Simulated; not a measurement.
# TiPd: other elements on the same sites

Method: DFT r2SCAN, scalar-relativistic, plane waves, PAW.

**1. The system as given**

Symmetry: Pm-3m, No. 221, cubic system. The conventional cell has a = 3.155 Å, b = 3.155 Å, c = 3.155 Å, α = 90.00°, β = 90.00°, γ = 90.00°. Ti (site symmetry m-3m) has 8 Pd at 2.73 Å as nearest neighbours. Pd (site symmetry m-3m) is surrounded by 8 Ti at 2.73 Å.

Coordinates:

```cif
data_structure
_symmetry_space_group_name_H-M 'P 1'
_symmetry_Int_Tables_number 1
_cell_length_a 3.1554
_cell_length_b 3.1554
_cell_length_c 3.1554
_cell_angle_alpha 90.000
_cell_angle_beta 90.000
_cell_angle_gamma 90.000
_cell_volume 31.42
loop_
_atom_site_label
_atom_site_type_symbol
_atom_site_fract_x
_atom_site_fract_y
_atom_site_fract_z
_atom_site_occupancy
Ti1 Ti 0.50000 0.50000 0.50000 1
Pd1 Pd 0.00000 0.00000 0.00000 1
```

This cell was relaxed beforehand with the same method: volume 15.71 Å³/atom, gap on the mesh none (metal).

**2. Pd → Ni: the starting cell**

TiNi starts from the relaxed positions of TiPd, with all lengths scaled by 0.965 from the atoms' radii. Atoms that may carry a moment start with parallel spins.

**3. Probe: one point on a coarse mesh (TiNi)**

input.yaml

```yaml
crystal:
  lattice:
    - [3.0464211456, 0.0, 0.0]
    - [0.0, 3.0464211456, 0.0]
    - [0.0, 0.0, 3.0464211456]
  atoms:
    - { symbol: Ti, position: [0.5, 0.5, 0.5] }
    - { symbol: Ni, position: [0.0, 0.0, 0.0], spin: 2.0 }
basis:
  ecutwfc: 500
kpoints:
  mp_grid: { grid: [6, 6, 6] }
hamiltonian:
  xc: r2scan
scf:
  occupations: { method: gaussian, width: 0.1 }
  lower_state_search: "off"
output:
  forces: true
  stress: true
  eigenvalues: true
  populations: true
magnetization:
  spin_polarized: true
```

The run is started by

```bash
$ dft run input.yaml --threads 1 --pin off --max-ram 1331MiB --backend cpu --events-out ev --progress --plain --runs-dir out
```

What time and memory should one allow on 1 thread of an x86-64 CPU, shared host?

About 8.1 s, with a peak of 0.42 GiB.
